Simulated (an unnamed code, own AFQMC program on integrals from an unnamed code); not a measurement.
**Ge2H3 (doublet): AFQMC on the coupled-cluster ladder at scale of all distances = 1.103, cc-pVDZ**

How near does AFQMC come to the top of the ladder for Ge2H3 (doublet)?

Method: cc-pVDZ, frozen cores; program: unnamed code, Gaussian basis, and an in-house AFQMC program on its integrals; all values are calculated.

To be run: PBE (unrestricted); r2SCAN (unrestricted); PBE0 (unrestricted); B3LYP (unrestricted); wB97M-V (unrestricted); B2PLYP (unrestricted); CCSD(T) on UHF; Phaseless AFQMC, CISD trial on UHF.

12 further runs of the same task are left out: 6 that didn't finish, 6 set aside as unsound or not needed.

### Step 1. What is computed

The geometry derives from a PBE0/def2-TZVP stationary point (not a proven minimum). All distances are scaled together. No spin-orbit coupling is included. The filled d shell of Ge may be among the frozen orbitals whatever the setting's name suggests; the logs give the count.

5 atoms, charge 0, spin multiplicity 2.

Atoms are counted from 1 here; the program's logs count them from 0.

Bond lengths: Ge1–Ge2 2.653 Å, Ge1–H3 1.708 Å, Ge1–H4 1.707 Å, Ge2–H5 1.760 Å. Angles: Ge2–Ge1–H3 130.0°, Ge2–Ge1–H4 123.8°, H3–Ge1–H4 106.2°, Ge1–Ge2–H5 87.5°.

### Step 2. PBE (unrestricted)

in.yaml

```yaml
crystal:
  periodic: [false, false, false]
  atoms:
    - {symbol: Ge, position_ang: [0.000000, 0.014542, 1.302905]}
    - {symbol: Ge, position_ang: [0.000000, -0.037876, -1.349370]}
    - {symbol: H, position_ang: [0.000000, 1.344887, 2.373440]}
    - {symbol: H, position_ang: [0.000000, -1.384532, 2.281680]}
    - {symbol: H, position_ang: [0.000000, 1.721257, -1.306462]}
basis:
  gaussian: {orbitals: cc-pVDZ}
magnetization: {spin_polarized: true, initial_magnetization: 1}
hamiltonian: {xc: {name: PBE}}
output: {orbitals: {seedname: orbitals}}
```

Command:

```console
> dft run in.yaml --threads 1 --pin off --events-out ev --progress --plain --max-ram 1382MiB
```

The log of the run:

```text
Functional definition: PBE
  name "PBE"
  cite "Perdew, Burke & Ernzerhof, Phys. Rev. Lett. 77, 3865 (1996) doi:10.1103/PhysRevLett.77.3865"
  parent pbe
  parameter kappa = 0.804
  parameter beta = 0.06672455060314922
  exchange = pbe_x(kappa = kappa, mu = beta*pi^2/3)
  correlation = pbe_c(beta = beta)
924 factors; their error is unknown
mean field evaluation 1: about -113063.5203 eV, gradient 9.6e0 eV
mean field evaluation 2: about -113063.0238 eV, gradient 1.1e1 eV
mean field evaluation 4: about -113064.2078 eV, gradient 2.0e0 eV
mean field evaluation 8: about -113064.2533 eV, gradient 3.0e-2 eV
mean field evaluation 16: about -113064.2450 eV, gradient 6.2e-5 eV
mean field -113064.24497905 eV, -4155.0343652824 hartree, gradient 6.2e-5 eV, S^2 0.752535; 3 other end points of the search recorded, 0 dependent functions left out
reference -113064.24501349 eV, -4155.0343665481 hartree; 34, 33 occupied and 35, 36 virtual orbitals, 924 factors
Total energy: -113064.24501349 eV, -4155.0343665481 hartree
```

Run time: 6.5 s. Hardware: 1 thread of Arm Neoverse V1, shared host.

From the report: ⟨S²⟩ of the determinant 0.753 (pure doublet: 0.75).

### Step 3. r2SCAN (unrestricted)

in.yaml, as its differences from that of step 2:

```diff
@@ -11,3 +11,2 @@
 magnetization: {spin_polarized: true, initial_magnetization: 1}
-hamiltonian: {xc: {name: PBE}}
-output: {orbitals: {seedname: orbitals}}
+hamiltonian: {xc: {name: r2SCAN}}
```

The command is unchanged.

The log of the run:

```text
Functional definition: r2SCAN
  name "r2SCAN"
  cite "Furness, Kaplan, Ning, Perdew & Sun, J. Phys. Chem. Lett. 11, 8208 (2020) doi:10.1021/acs.jpclett.0c02405"
  cite "Furness, Kaplan, Ning, Perdew & Sun, J. Phys. Chem. Lett. 11, 9248 (2020) doi:10.1021/acs.jpclett.0c03077"
  parent r2scan
  parameter k0 = 0.174
  parameter k1 = 0.065
  parameter a1 = 4.9479
  exchange = r2scan_x(k0 = k0, k1 = k1, a1 = a1)
  correlation = r2scan_c
924 factors; their error is unknown
mean field evaluation 1: about -113080.1887 eV, gradient 7.5e0 eV
mean field evaluation 2: about -113080.1346 eV, gradient 7.0e0 eV
mean field evaluation 4: about -113080.6100 eV, gradient 1.3e0 eV
mean field evaluation 8: about -113080.6234 eV, gradient 2.4e-2 eV
mean field evaluation 16: about -113080.6234 eV, gradient 4.7e-5 eV
mean field -113080.62341977 eV, -4155.6362618769 hartree, gradient 4.7e-5 eV, S^2 0.755876; 0 other end points of the search recorded, 0 dependent functions left out
reference -113080.62343092 eV, -4155.6362622867 hartree; 34, 33 occupied and 35, 36 virtual orbitals, 924 factors
Total energy: -113080.62343092 eV, -4155.6362622867 hartree
```

It took 8.5 s on 1 thread of Arm Neoverse V1, shared host.

From the report: ⟨S²⟩ of the determinant 0.756 (pure doublet: 0.75).

### Step 4. PBE0 (unrestricted)

in.yaml, as its differences from that of step 3:

```diff
@@ -11,2 +11,3 @@
 magnetization: {spin_polarized: true, initial_magnetization: 1}
-hamiltonian: {xc: {name: r2SCAN}}
+hamiltonian: {xc: {name: PBE0}}
+output: {orbitals: {seedname: orbitals}}
```

Launched as before.

The log of the run:

```text
Functional definition: PBE0
  name "PBE0"
  cite "Adamo & Barone, J. Chem. Phys. 110, 6158 (1999) doi:10.1063/1.478522"
  cite "Perdew, Burke & Ernzerhof, Phys. Rev. Lett. 77, 3865 (1996) doi:10.1103/PhysRevLett.77.3865"
  parent pbe
  parameter a = 0.25
  parameter kappa = 0.804
  parameter beta = 0.06672455060314922
  exchange = (1 - a)*pbe_x(kappa = kappa, mu = beta*pi^2/3) + a*exact_x
  correlation = pbe_c(beta = beta)
788 factors; integrals over basis functions are off by at most 1.3e-3 eV
mean field evaluation 1: about -113066.6498 eV, gradient 6.3e0 eV
mean field evaluation 2: about -113066.7778 eV, gradient 4.6e0 eV
mean field evaluation 4: about -113066.9816 eV, gradient 5.6e-1 eV
mean field evaluation 8: about -113067.0037 eV, gradient 4.7e-2 eV
mean field evaluation 16: about -113067.0037 eV, gradient 2.2e-4 eV
mean field -113067.00374780 eV, -4155.1357481638 hartree, gradient 6.5e-5 eV, S^2 0.753575; 0 other end points of the search recorded, 0 dependent functions left out
reference -113067.00377375 eV, -4155.1357491177 hartree; 34, 33 occupied and 35, 36 virtual orbitals, 788 factors
Total energy: -113067.00377375 eV, -4155.1357491177 hartree
```

It took 5.5 s on 1 thread of Arm Neoverse V1, shared host.

From the report: ⟨S²⟩ of the determinant 0.754 (pure doublet: 0.75).

### Step 5. B3LYP (unrestricted)

in.yaml, as its differences from that of step 4:

```diff
@@ -11,3 +11,2 @@
 magnetization: {spin_polarized: true, initial_magnetization: 1}
-hamiltonian: {xc: {name: PBE0}}
-output: {orbitals: {seedname: orbitals}}
+hamiltonian: {xc: {name: B3LYP}}
```

The command is unchanged.

The log of the run (excerpt; [...] marks lines left out):

```text
Functional definition: B3LYP
  name "B3LYP"
  cite "Stephens, Devlin, Chabalowski & Frisch, J. Phys. Chem. 98, 11623 (1994) doi:10.1021/j100096a001"
  cite "Becke, Phys. Rev. A 38, 3098 (1988) doi:10.1103/PhysRevA.38.3098"
  cite "Lee, Yang & Parr, Phys. Rev. B 37, 785 (1988) doi:10.1103/PhysRevB.37.785"
  cite "Vosko, Wilk & Nusair, Can. J. Phys. 58, 1200 (1980) doi:10.1139/p80-159"
[...]
788 factors; integrals over basis functions are off by at most 1.3e-3 eV
[...]
mean field -113084.12074392 eV, -4155.7647861690 hartree, gradient 2.1e-5 eV, S^2 0.752071; 0 other end points of the search recorded, 0 dependent functions left out
reference -113084.12098063 eV, -4155.7647948678 hartree; 34, 33 occupied and 35, 36 virtual orbitals, 788 factors
Total energy: -113084.12098063 eV, -4155.7647948678 hartree
```

Run time: 5.5 s. Hardware: 1 thread of Arm Neoverse V1, shared host.

From the report: ⟨S²⟩ of the determinant 0.752 (pure doublet: 0.75).

### Step 6. wB97M-V (unrestricted)

in.yaml, as its differences from that of step 5:

```diff
@@ -11,2 +11,3 @@
 magnetization: {spin_polarized: true, initial_magnetization: 1}
-hamiltonian: {xc: {name: B3LYP}}
+hamiltonian: {xc: {name: wB97M-V}}
+output: {orbitals: {seedname: orbitals}}
```

Same command.

The log of the run (excerpt; [...] marks lines left out):

```text
Functional definition: wB97M-V
  name "wB97M-V"
  cite "Mardirossian & Head-Gordon, J. Chem. Phys. 144, 214110 (2016) doi:10.1063/1.4952647"
  cite "Becke, J. Chem. Phys. 107, 8554 (1997) doi:10.1063/1.475007"
  cite "Vydrov & Van Voorhis, J. Chem. Phys. 133, 244103 (2010) doi:10.1063/1.3521275"
  # Of w^i u^j: cxij and so on, Table III.
[...]
  gx(w, u) = 1 - cx + cx01*u + cx10*w
  gss(w, u) = css00 + css04*u^4 + css10*w + css20*w^2 + css43*w^4*u^3
  gos(w, u) = cos00 + cos10*w + (cos20 + cos21*u)*w^2 + (cos60 + cos61*u)*w^6
[...]
      + integral(e_c_pw_mod_opposite_spin*gos(b97_w_opposite, b97_u_opposite)) + vv10(b, c)
788 factors; integrals over basis functions are off by at most 1.3e-3 eV
220 factors; integrals over basis functions are off by at most 4.6e-6 eV
[...]
mean field -113074.56748256 eV, -4155.4137102895 hartree, gradient 4.8e-5 eV, S^2 0.752169; 2 other end points of the search recorded, 0 dependent functions left out
reference -113074.56752008 eV, -4155.4137116683 hartree; 34, 33 occupied and 35, 36 virtual orbitals, 788 factors
Total energy: -113074.56752008 eV, -4155.4137116683 hartree
```

It took 27 s on 1 thread of Arm Neoverse V1, shared host; peak memory 0.34 GiB.

From the report: ⟨S²⟩ of the determinant 0.752 (pure doublet: 0.75).

### Step 7. B2PLYP (unrestricted)

in.yaml, as its differences from that of step 6:

```diff
@@ -11,3 +11,3 @@
 magnetization: {spin_polarized: true, initial_magnetization: 1}
-hamiltonian: {xc: {name: wB97M-V}}
-output: {orbitals: {seedname: orbitals}}
+hamiltonian: {xc: {name: B2PLYP}}
+correlation: {electrons: outside_noble_gas}
```

Launched as before.

The log of the run (excerpt; [...] marks lines left out):

```text
Functional definition: B2PLYP
  name "B2PLYP"
  cite "Grimme, J. Chem. Phys. 124, 034108 (2006) doi:10.1063/1.2148954"
  cite "Becke, Phys. Rev. A 38, 3098 (1988) doi:10.1103/PhysRevA.38.3098"
  cite "Lee, Yang & Parr, Phys. Rev. B 37, 785 (1988) doi:10.1103/PhysRevB.37.785"
[...]
788 factors; integrals over basis functions are off by at most 1.3e-3 eV
[...]
mean field -113056.77140369 eV, -4154.7597164534 hartree, gradient 5.5e-6 eV, S^2 0.754449; 2 other end points of the search recorded, 0 dependent functions left out
28 core orbitals not correlated: weight in the atoms' cores, before any rotation towards them, 1.000 or more for the frozen orbitals, at most 0.000 for the correlated occupied ones
reference -113056.77155519 eV, -4154.7597220212 hartree; 6, 5 occupied and 35, 36 virtual orbitals, 788 factors
second order -5.92158814 eV of doubles, -0.00000000 eV of singles
Total energy: -113058.37038399 eV, -4154.8184778958 hartree
```

It took 7 s on 1 thread of Arm Neoverse V1, shared host.

From the report: ⟨S²⟩ of the determinant 0.754 (pure doublet: 0.75).

### Step 8. CCSD(T) on UHF

in.yaml, as its differences from that of step 7:

```diff
@@ -11,3 +11,2 @@
 magnetization: {spin_polarized: true, initial_magnetization: 1}
-hamiltonian: {xc: {name: B2PLYP}}
-correlation: {electrons: outside_noble_gas}
+correlation: {method: ccsd_t, electrons: outside_noble_gas, hamiltonian_folder: ham}
```

Launched as before.

The log of the run (excerpt; [...] marks lines left out):

```text
Functional definition: HF
  name "HF"
  cite "Fock, Z. Phys. 61, 126 (1930) doi:10.1007/BF01340294"
  parent pbe
[...]
788 factors; integrals over basis functions are off by at most 1.3e-3 eV
[...]
mean field -112990.70008604 eV, -4152.3316403147 hartree, gradient 2.5e-6 eV, S^2 0.768631; 8 other end points of the search recorded, 0 dependent functions left out
determinant -112990.70008604 eV, -4152.3316403147 hartree, with singles and doubles -112996.36991240 eV, -4152.5400025902 hartree
determinant -112989.12458844 eV, -4152.2737418458 hartree, with singles and doubles -112994.52154383 eV, -4152.4720762983 hartree
determinant -112988.36704337 eV, -4152.2459025781 hartree, with singles and doubles -112993.65363652 eV, -4152.4401812928 hartree
determinant -112988.36341226 eV, -4152.2457691372 hartree, with singles and doubles -112994.31379643 eV, -4152.4644417219 hartree
determinant -112987.78737698 eV, -4152.2246002310 hartree, with singles and doubles -112993.46662843 eV, -4152.4333088723 hartree
28 core orbitals not correlated: weight in the atoms' cores, before any rotation towards them, 1.000 or more for the frozen orbitals, at most 0.000 for the correlated occupied ones
reference -112990.70008604 eV, -4152.3316403147 hartree; 6, 5 occupied and 35, 36 virtual orbitals, 788 factors
second order -4.49899231 eV of doubles, -0.00000000 eV of singles
cycle   1  -5.66965164 eV  change    1.7e-4 eV  update   2.1e-3
[...]
cycle   7  -5.67005746 eV  change   -7.9e-6 eV  update   1.3e-5
perturbative correction -0.20833372 eV, -0.0076561231 hartree
Total energy: -112996.57847722 eV, -4152.5476672062 hartree
```

Run time: 17 s. Hardware: 1 thread of Arm Neoverse V1, shared host.

From the report: ⟨S²⟩ of the determinant 0.769 (pure doublet: 0.75); correlation -5.8784 eV; T1 0.027; largest double amplitude 0.08.

This run also writes the integrals to the folder ham.

### Step 9. Phaseless AFQMC, CISD trial on UHF

It reads the integrals that the CCSD(T) run on this determinant wrote.

Command:

```console
> afqmc ham --method phaseless --trial cisd --walkers 60 --populations 1 --least-time 40 --time-step 0.005 --steps-per-block 50 --equilibration-blocks 28 --max-blocks 300 --target-error 0.0004 --factor-cut 1e-05 --start spin_pure --seed 4229 --release-times 0.24,0.51,0.99,1.62,2.4 --release-step 0.03 --release-every 4 --taylor-order 6
```

The log of the run:

```text
orbitals 41  electrons 6 5  factors 326 of 788
reference energy -4152.33164031 Eh
CCSD correlation -0.20837021 Eh in 13 cycles, weight of the determinant in the CISD state 0.8380
energy of the start -4152.539359 Eh
 block  time / (1/Eh)  mean weight  energy / Eh
     1     0.250  0.9990  -4152.535817
     2     0.500  0.9988  -4152.536336
     3     0.750  1.0009  -4152.537196
     4     1.000  0.9987  -4152.537594
     5     1.250  0.9995  -4152.541195
     6     1.500  0.9995  -4152.546365
     7     1.750  1.0005  -4152.548889
     8     2.000  0.9987  -4152.548745
     9     2.250  0.9986  -4152.549014
    10     2.500  1.0001  -4152.550518
    17     4.250  1.0003  -4152.550223
    25     6.250  0.9998  -4152.552852
    33     8.250  0.9993  -4152.547315
    41    10.250  0.9999  -4152.545880
    49    12.250  0.9983  -4152.546416
    57    14.250  1.0001  -4152.550901
    65    16.250  0.9999  -4152.550630
    73    18.250  0.9995  -4152.543388
    81    20.250  1.0001  -4152.546693
    89    22.250  1.0001  -4152.550565
    97    24.250  0.9995  -4152.546098
   105    26.250  0.9993  -4152.550129
   113    28.250  1.0000  -4152.556597
   121    30.250  0.9991  -4152.554919
   129    32.250  1.0010  -4152.555679
   137    34.250  0.9995  -4152.552969
   145    36.250  0.9996  -4152.543410
   153    38.250  0.9964  -4152.545634
   161    40.250  1.0020  -4152.549504
   169    42.250  0.9999  -4152.548792
   177    44.250  1.0016  -4152.547428
   185    46.250  1.0005  -4152.547409
   193    48.250  1.0003  -4152.548609
   201    50.250  1.0005  -4152.542314
   209    52.250  1.0004  -4152.551263
   217    54.250  1.0014  -4152.549801
   225    56.250  0.9992  -4152.544323
   233    58.250  0.9994  -4152.550961
   241    60.250  1.0012  -4152.543133
   249    62.250  0.9993  -4152.545150
   257    64.250  1.0022  -4152.548836
   265    66.250  1.0002  -4152.547615
   273    68.250  1.0014  -4152.550494
   281    70.250  1.0002  -4152.552095
   289    72.250  0.9991  -4152.549723
   297    74.250  1.0004  -4152.555040
   305    76.250  0.9985  -4152.543812
   313    78.250  0.9996  -4152.551316
   321    80.250  0.9999  -4152.547297
blocks merged  error / Eh  count
     1  0.000255  300
     2  0.000309  150
     4  0.000373  75
     8  0.000464  37
    16  0.000517  18
    32  0.000638  9
released: time / (1/Eh)  energy / Eh  error  mean overlap
  0.24  -4152.549158  0.000586  1.0049
  0.51  -4152.549337  0.000572  1.0085
  0.99  -4152.549111  0.000517  1.0243
  1.62  -4152.550014  0.000515  0.9996
  2.40  -4152.550304  0.000570  1.0273
energy -4152.549028 +/- 0.000517 Eh
```

Energy -112996.6155 ± 0.0141 eV. Caveats: constraint bias not in the error. The error still grows with block length (0.0126 to 0.0174 eV), so the bar may be too small.

### Step 10. All levels side by side

On the UHF determinant, counted from CCSD(T) (a yardstick, not exact):

| level | energy (eV) | from CCSD(T) (kJ/mol) | statistical error (kJ/mol) |
| --- | --- | --- | --- |
| HF | -112990.7001 | +567.2 |  |
| MP2 | -112995.1991 | +133.1 |  |
| CCSD | -112996.3701 | +20.1 |  |
| CCSD(T) | -112996.5785 | 0.0 |  |
| Phaseless AFQMC, CISD trial, step 0.005, 60 walkers | -112996.6155 | -3.6 | 1.4 |

The functionals' totals stand on their own zeros and serve differences with other points: PBE -113064.245 eV; r2SCAN -113080.623 eV; PBE0 -113067.004 eV; B3LYP -113084.121 eV; wB97M-V -113074.568 eV; B2PLYP -113058.370 eV.

### Step 11. Outcome

| quantity | value |
| --- | --- |
| Phaseless AFQMC, CISD trial on UHF from CCSD(T) | -3.6 ± 1.4 kJ/mol |

On UHF the phaseless walk with the CISD trial lies -3.6 kJ/mol from CCSD(T), within three error bars. Error bars are statistical and leave out the constraint, the time step and what remains of the start.
